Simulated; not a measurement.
# KLuS2: stress in a strained cell

Aim: deform KLuS2 (zz strain of +2 %) and compute stress, forces and field gradients with LAPW, PAW and all-electron datasets made for the crystal.

Method: DFT LDA, scalar-relativistic.

**1. The starting structure**

Symmetry: R-3m, No. 166, trigonal system. Conventional cell: a = 3.949 Å, b = 3.949 Å, c = 21.871 Å, α = 90.00°, β = 90.00°, γ = 120.00°. K (site symmetry -3m) has 6 S at 3.15 Å in its first shell of neighbours. Around Lu (site symmetry -3m) lie 6 S at 2.71 Å. S (site symmetry 3m) has 3 Lu at 2.71 Å and 3 K at 3.15 Å in its first shell of neighbours.

Coordinates:

```
K Lu S
1.0
     1.97450    1.13998    7.29033
    -1.97450    1.13998    7.29033
     0.00000   -2.27996    7.29033
K Lu S
1 1 2
Direct
  0.00000 0.00000 0.00000
  0.50000 0.50000 0.50000
  0.23369 0.23369 0.23369
  0.76631 0.76631 0.76631
```

Atoms are numbered in the order of the input: K1, Lu2, S3, S4.

**2. After the deformation**

Space group R-3m before, R-3m after.

**3. All-electron LAPW**

File input.yaml:

```yaml
crystal:
  lattice:
    - [1.9745012299, 1.1399788166, 7.4361366]
    - [-1.9745012299, 1.1399788166, 7.4361366]
    - [0.0, -2.2799576331, 7.4361366]
  atoms:
    - { symbol: K, position: [0.0, 0.0, 0.0] }
    - { symbol: Lu, position: [0.5, 0.5, 0.5] }
    - { symbol: S, position: [0.23369, 0.23369, 0.23369] }
    - { symbol: S, position: [0.76631, 0.76631, 0.76631] }
kpoints:
  mp_grid: { grid: [7, 7, 7] }
  band_path:
    path:
      - [0.0, 0.0, 0.0]
      - [0.5, 0.5, 0.5]
      - [0.817665549, 0.182334451, 0.5]
      - [0.5, -0.182334451, 0.182334451]
      - [0.5, 0.0, 0.0]
      - [0.0, 0.0, 0.0]
      - [0.3411672255, -0.3411672255, 0.0]
      - [0.6588327745, 0.0, 0.3411672255]
      - [0.5, 0.0, 0.5]
    npoints: 5
scf:
  occupations: { method: fermi_dirac, width: 0.01 }
hamiltonian:
  xc: lda
  pseudopotentials: { kind: all_electron, lapw: { basis_error: 0.001 } }
output:
  forces: true
  stress: true
  eigenvalues: true
```

On the command line:

```bash
dft run input.yaml --threads 1 --pin off --max-ram 4096MiB --backend cpu --events-out ev --progress --plain --runs-dir out
```

The log of the run, cut to the lines that bear on the results:

```text
LAPW: plane waves up to 7.599 Å⁻¹, error target 1.0e-3 eV per atom; small_component_spin mean_spin; S in spheres of 1.163 Å, 14 of its electrons in bands, Dirac shells []; K in spheres of 1.564 Å, 9 of its electrons in bands, Dirac shells []; Lu in spheres of 1.564 Å, 35 of its electrons [...]
Pseudopotentials: kind: all_electron
Pseudopotential: K, LAPW, valence charge 9, Koelling and Harmon's equation, gaussian nucleus
Pseudopotential: Lu, LAPW, valence charge 35, Koelling and Harmon's equation, gaussian nucleus
Pseudopotential: S, LAPW, valence charge 14, Koelling and Harmon's equation, gaussian nucleus
Functional definition: SPW92
[...]
Crystal: 4 atoms, lattice volume = 100.428 Å³
Basis set: ecut = 220.00170544765592 eV, 755 PW (Γ), FFT grids on a1−a3, a2−a3, a3, exchange–correlation at level 2
Bands: 44, of which v1, the nominal top of the filled ones, is band 36 counted from 1 (35 counted from 0)
Symmetry: 12 space group operations
Space group: R-3m (ITA 166), of the structure as read, at distance tolerance 4.6e-5 Å
k-points: 44 of 343
[...]
SCF iter   1: F=—  HF=-434016.094948 eV  |F-HF|=—  |Δ(HF+E_count)|=         —  Δρ=3.70e-2  dr2=2.87e0  ethr=3.98e-3  ⟨swp⟩=2.0  Hψ=12584  notcnv=0
[...]
the basis was enlarged: its passes take 192.3 KiB over the memory plan, 1 of 1 planned eigensolver slots
[...]
SCF iter  10: F=-434015.000017 eV  HF=-434015.000017 eV  |F-HF|=5.94e-9  |Δ(HF+E_count)|=   2.18e-8  Δρ=2.91e-6  dr2=1.25e-8  ethr=1.27e-10  ⟨swp⟩=2.8  Hψ=5972  notcnv=0
[...]
NSCF: frozen V_eff on 41 k-points
SCF converged after 10 iterations
Free energy (F): -434015.000017 eV
[...]
E sigma→0 (E₀):  -434015.000017 eV
Fermi energy:    8.510848 eV
[...]
--- Forces (eV/Å), atoms counted from 1 ---
  atom   1  K      0.00000000     0.00000000    -0.00000000
  atom   2  Lu     0.00000000     0.00000000     0.00000000
  atom   3  S      0.00000000    -0.00000000    -0.42226382
  atom   4  S      0.00000000     0.00000000     0.42226382
[...]
--- Stress (GPa, compression-positive) ---
       -4.348936       0.000000       0.000000
        0.000000      -4.348936      -0.000000
        0.000000      -0.000000      -5.634154
  P = ⅓ Tr σ = -4.7773 GPa (-47.773 kbar)
--- Band table (eV; the first three rows and the last of 44) ---
[...]
```

It took 53 s on 1 thread of Arm Neoverse V2, shared host; peak memory 0.53 GiB.

This run gives: pressure -4.78 GPa; gap 2.06 eV, indirect from Γ to F; largest force 0.422 eV/Å.

**4. PAW on the default files**

File input.yaml:

```yaml
crystal:
  lattice:
    - [1.9745012299, 1.1399788166, 7.4361366]
    - [-1.9745012299, 1.1399788166, 7.4361366]
    - [0.0, -2.2799576331, 7.4361366]
  atoms:
    - { symbol: K, position: [0.0, 0.0, 0.0] }
    - { symbol: Lu, position: [0.5, 0.5, 0.5] }
    - { symbol: S, position: [0.23369, 0.23369, 0.23369] }
    - { symbol: S, position: [0.76631, 0.76631, 0.76631] }
kpoints:
  mp_grid: { grid: [7, 7, 7] }
scf:
  occupations: { method: fermi_dirac, width: 0.01 }
hamiltonian:
  xc: lda
  pseudopotentials: { kind: paw }
output:
  forces: true
  stress: true
  eigenvalues: true
  efg: { contact_densities: true }
```

On the command line:

```bash
dft run input.yaml --threads 1 --pin off --max-ram 4096MiB --backend cpu --events-out ev --progress --plain --runs-dir out
```

The log of the run, cut to the lines that bear on the results:

```text
[...]
Lu: output.efg is read without spin–orbit coupling, which moves field gradients at and beside such atoms by some per cent and up to a factor of two; PAW files take it under magnetization.noncollinear and magnetization.spin_orbit
[...]
Pseudopotentials: kind: paw
Pseudopotential: K, paw, valence charge 9, recommended cutoff 420 eV (normal)
Pseudopotential: Lu, paw, valence charge 25, recommended cutoff 420 eV (normal)
Pseudopotential: S, paw, valence charge 6, recommended cutoff 420 eV (normal)
Functional definition: SPW92
[...]
Crystal: 4 atoms, lattice volume = 100.428 Å³
Basis set: ecut = 420 eV, 1987 PW (Γ), FFT grids on a1−a3, a2−a3, a3
Bands: 28, of which v1, the nominal top of the filled ones, is band 23 counted from 1 (22 counted from 0)
Symmetry: 12 space group operations
Space group: R-3m (ITA 166), of the structure as read, at distance tolerance 4.6e-5 Å
[...]
--- Stress (GPa, compression-positive) ---
       -4.354845       0.000000       0.000000
        0.000000      -4.354845      -0.000000
        0.000000      -0.000000      -5.640773
  P = ⅓ Tr σ = -4.7835 GPa (-47.835 kbar)
--- PAW observables at the nuclei: V_zz in 10²¹ V/m², potentials from the cell's mean, atoms counted from 1 ---
  atom   1  K  V_zz =    -2.036300   η = 0.0000   by run symmetry: allowed
            electrostatic potential = -2066.975848 V   contact ρ = 34517.201889 e/Å³
  atom   2  Lu V_zz =    +2.154784   η = 0.0000   by run symmetry: allowed
            electrostatic potential = -13863.284105 V   contact ρ = 6938574.235129 e/Å³
  atom   3  S  V_zz =    +0.145910   η = 0.0000   by run symmetry: allowed
            electrostatic potential = -1634.459887 V   contact ρ = 19601.727094 e/Å³
  atom   4  S  V_zz =    +0.145910   η = 0.0000   by run symmetry: allowed
            electrostatic potential = -1634.459887 V   contact ρ = 19601.727094 e/Å³
--- Band table (eV; the first three rows and the last of 44) ---
[... band rows left out ...]
[...]
```

Wall time 9.7 s (1 thread of Arm Neoverse V2, shared host); peak memory 0.47 GiB.

Result: pressure -4.78 GPa; gap on the k mesh 2.11 eV (an odd mesh misses the zone boundary); largest force 0.423 eV/Å; Vzz K1 -2.04 (η = 0.00), Lu2 2.15 (η = 0.00), S3 0.15 (η = 0.00) (10²¹ V/m²).

**5. All-electron PAW on datasets made for the crystal**

Edit input.yaml of step 4 so:

```diff
@@ -16,3 +16,3 @@
   xc: lda
-  pseudopotentials: { kind: paw }
+  pseudopotentials: { kind: all_electron, datasets: crystal }
 output:
```

On the command line:

```bash
dft run input.yaml --threads 1 --pin off --max-ram 4096MiB --backend cpu --events-out ev --progress --plain --runs-dir out
```

The log of the run, cut to the lines that bear on the results:

```text
[...]
Lu: output.efg is read without spin–orbit coupling, which moves field gradients at and beside such atoms by some per cent and up to a factor of two; PAW files take it under magnetization.noncollinear and magnetization.spin_orbit
[...]
Pseudopotentials: kind: all_electron
Pseudopotential: K, paw, valence charge 9, recommended cutoff 340 eV (normal), Koelling and Harmon's equation, gaussian nucleus
Pseudopotential: Lu, paw, valence charge 25, recommended cutoff 340 eV (normal), Koelling and Harmon's equation, gaussian nucleus
Pseudopotential: S, paw, valence charge 6, recommended cutoff 340 eV (normal), Koelling and Harmon's equation, gaussian nucleus
Functional definition: SPW92
[...]
Crystal: 4 atoms, lattice volume = 100.428 Å³
Basis set: ecut = 340 eV, 1427 PW (Γ), FFT grids on a1−a3, a2−a3, a3
[...]
--- Stress (GPa, compression-positive) ---
       -4.348944       0.000000       0.000000
        0.000000      -4.348944      -0.000000
        0.000000      -0.000000      -5.634088
  P = ⅓ Tr σ = -4.7773 GPa (-47.773 kbar)
--- PAW observables at the nuclei: V_zz in 10²¹ V/m², potentials from the cell's mean, atoms counted from 1 ---
  atom   1  K  V_zz =    -2.045632   η = 0.0000   by run symmetry: allowed
            electrostatic potential = -2063.766491 V   contact ρ = 34556.939660 e/Å³
  atom   2  Lu V_zz =    +2.376015   η = 0.0000   by run symmetry: allowed
            electrostatic potential = -13857.419879 V   contact ρ = 6935324.247052 e/Å³
  atom   3  S  V_zz =    +0.146622   η = 0.0000   by run symmetry: allowed
            electrostatic potential = -1631.154789 V   contact ρ = 19619.499177 e/Å³
  atom   4  S  V_zz =    +0.146622   η = 0.0000   by run symmetry: allowed
            electrostatic potential = -1631.154789 V   contact ρ = 19619.499177 e/Å³
--- Band table (eV; the first three rows and the last of 44) ---
[... band rows left out ...]
[...]
```

Run time: 25 s. Hardware: 1 thread of Arm Neoverse V2, shared host; peak memory 0.85 GiB.

Read from it: pressure -4.78 GPa; gap on the k mesh 2.11 eV (an odd mesh misses the zone boundary); largest force 0.422 eV/Å; Vzz K1 -2.05 (η = 0.00), Lu2 2.38 (η = 0.00), S3 0.15 (η = 0.00) (10²¹ V/m²).

**6. Stress and forces compared**

Stress (GPa, compression positive):

```csv
method,xx,yy,zz,yz,xz,xy
LAPW,-4.35,-4.35,-5.63,0.00,0.00,0.00
PAW,-4.35,-4.35,-5.64,0.00,0.00,0.00
crystal datasets,-4.35,-4.35,-5.63,0.00,0.00,0.00
```

Forces (eV/Å):

```csv
atom,LAPW x,LAPW y,LAPW z,PAW x,PAW y,PAW z,crystal datasets x,crystal datasets y,crystal datasets z
K1,0.000,0.000,0.000,0.000,0.000,0.000,0.000,0.000,0.000
Lu2,0.000,0.000,0.000,0.000,0.000,0.000,0.000,0.000,0.000
S3,0.000,0.000,-0.422,0.000,0.000,-0.423,0.000,0.000,-0.422
S4,0.000,0.000,0.422,0.000,0.000,0.423,0.000,0.000,0.422
```

| method | pressure (GPa) | gap on the k mesh (eV) | largest force (eV/Å) | Vzz K1 (10²¹ V/m²) | Vzz Lu2 (10²¹ V/m²) | Vzz S3 (10²¹ V/m²) | SCF cycles, by the record's count |
| --- | --- | --- | --- | --- | --- | --- | --- |
| LAPW | -4.78 | 2.11 | 0.422 | – | – | – | 10 |
| PAW | -4.78 | 2.11 | 0.423 | -2.04 | 2.15 | 0.15 | 8 |
| crystal datasets | -4.78 | 2.11 | 0.422 | -2.05 | 2.38 | 0.15 | 10 |

**7. Results**

| quantity | value |
| --- | --- |
| pressure | LAPW -4.78, PAW -4.78, crystal datasets -4.78 GPa |
| largest shear or deviatoric stress (LAPW) | 0.86 GPa |

The largest part of the stress beyond the pressure is 0.86 GPa in size, in the zz component; the atoms are carried along and not relaxed. No run of the undeformed cell stands beside it, so pressure and stress hold what the given cell had before the change, as far as its symmetry allows. PAW: stress within 0.01 GPa of LAPW, forces within 1 meV/Å. Crystal datasets: stress within 0.01 GPa of LAPW, forces within 1 meV/Å. Spin-orbit coupling is left out, though the cell holds Lu; in elements this heavy it can shift bands and gaps by tenths of an eV.

These are semilocal Kohn-Sham gaps, which aren't the measured quantity. Such gaps usually fall short of the measured ones.
